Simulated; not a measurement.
**BaTiO3 (P4mm): the volume at zero pressure**

Where does the pressure of BaTiO3 (P4mm) vanish?

The COD entry's cell or inner coordinates are ideal or old and differ from later refinements, so a difference from it is no clean test against experiment.

Program: an electronic-structure code. Level of theory: DFT PBE, scalar-relativistic, plane waves, PAW. These are calculated values, not measurements.

## 1. Starting point

Symmetry: P4mm, No. 99, tetragonal system. Conventional cell: a = 4.000 Å, b = 4.000 Å, c = 4.018 Å, α = 90.00°, β = 90.00°, γ = 90.00°. Around Ba (site symmetry 4mm) lie 12 O at 2.79 to 2.88 Å. Ti (site symmetry 4mm) has 6 O at 1.89 to 2.13 Å as nearest neighbours. O (site symmetry 4mm) is surrounded by 2 Ti at 1.89 to 2.13 Å. Around O (site symmetry 2mm) lie 2 Ti at 2.00 Å and 4 Ba at 2.79 to 2.88 Å.

Structure file:

```
CELL_PARAMETERS angstrom
3.99980 0.00000 0.00000
0.00000 3.99980 0.00000
0.00000 0.00000 4.01800
ATOMIC_POSITIONS crystal
Ba 0.00000 0.00000 0.00000
Ti 0.50000 0.50000 0.49000
O 0.50000 0.50000 0.01900
O 0.50000 0.00000 0.51700
O 0.00000 0.50000 0.51700
```

Starting moments: Ti 1.00 μB.

## 2. First run, at the start cell

Contents of input.yaml:

```yaml
crystal:
  lattice:
    - [3.9998, 0.0, 0.0]
    - [0.0, 3.9998, 0.0]
    - [0.0, 0.0, 4.018]
  atoms:
    - { symbol: Ba, position: [0.0, 0.0, 0.0] }
    - { symbol: Ti, position: [0.5, 0.5, 0.49], spin: 1.0 }
    - { symbol: O, position: [0.5, 0.5, 0.019] }
    - { symbol: O, position: [0.5, 0.0, 0.517] }
    - { symbol: O, position: [0.0, 0.5, 0.517] }
basis:
  ecutwfc: 420
  ecutrho_ratio: 4
kpoints:
  mp_grid: { grid: [8, 8, 8] }
hamiltonian:
  xc: pbe
scf:
  occupations: { method: gaussian, width: 0.05 }
output:
  forces: true
  stress: true
  eigenvalues: true
  populations: true
magnetization:
  spin_polarized: true
relax:
  f_tol: 0.01
  max_steps: 60
  cell: { stress_tol: 0.04 }
```

Run with:

```sh
> dft run input.yaml --threads 2 --pin off --max-ram 5120MiB --backend cpu --events-out ev --progress --plain --runs-dir out
```

**Question.** What will these runs give? Wanted: volume; pressure; conventional cell; gap on the mesh.

The runs gave:

```
         quantity                                                                      value
           volume                                                             13.348 Å³/atom
         pressure                                                                   0.00 GPa
conventional cell  a = 3.985 Å, b = 3.985 Å, c = 4.202 Å, α = 90.00°, β = 90.00°, γ = 90.00°
  gap on the mesh                                                                    1.84 eV
```

The volume went from 12.86 to 13.35 Å³/atom (+3.8 %), where 0.00 GPa is left. Measured lattice constant a of BaTiO3: 3.9905 Å (300 K; “X-ray diffractometry for the structure determination of a submicrometre single powder grain”, 2009, pmc:2678016). This calculation gives 3.985 Å (-0.1 %). The calculation has no thermal expansion or zero-point motion. A run loses the moments it was seeded with; other starts can end magnetic.

These are semilocal Kohn-Sham gaps, which aren't the measured quantity. Such gaps usually fall short of the measured ones.

**Sources of the measured values.**

From “X-ray diffractometry for the structure determination of a submicrometre single powder grain”, 2009, pmc:2678016, for a bulk crystal of BaTiO3 at 300 K: lattice constant a 3.9905 ± 0.0013 Å.

The PBE cell relaxation behind this (5 atoms in its input) took 5 min on 2 threads of Arm Neoverse V1, with a peak memory of 0.57 GiB. The host was shared with other jobs. The program was a development build.
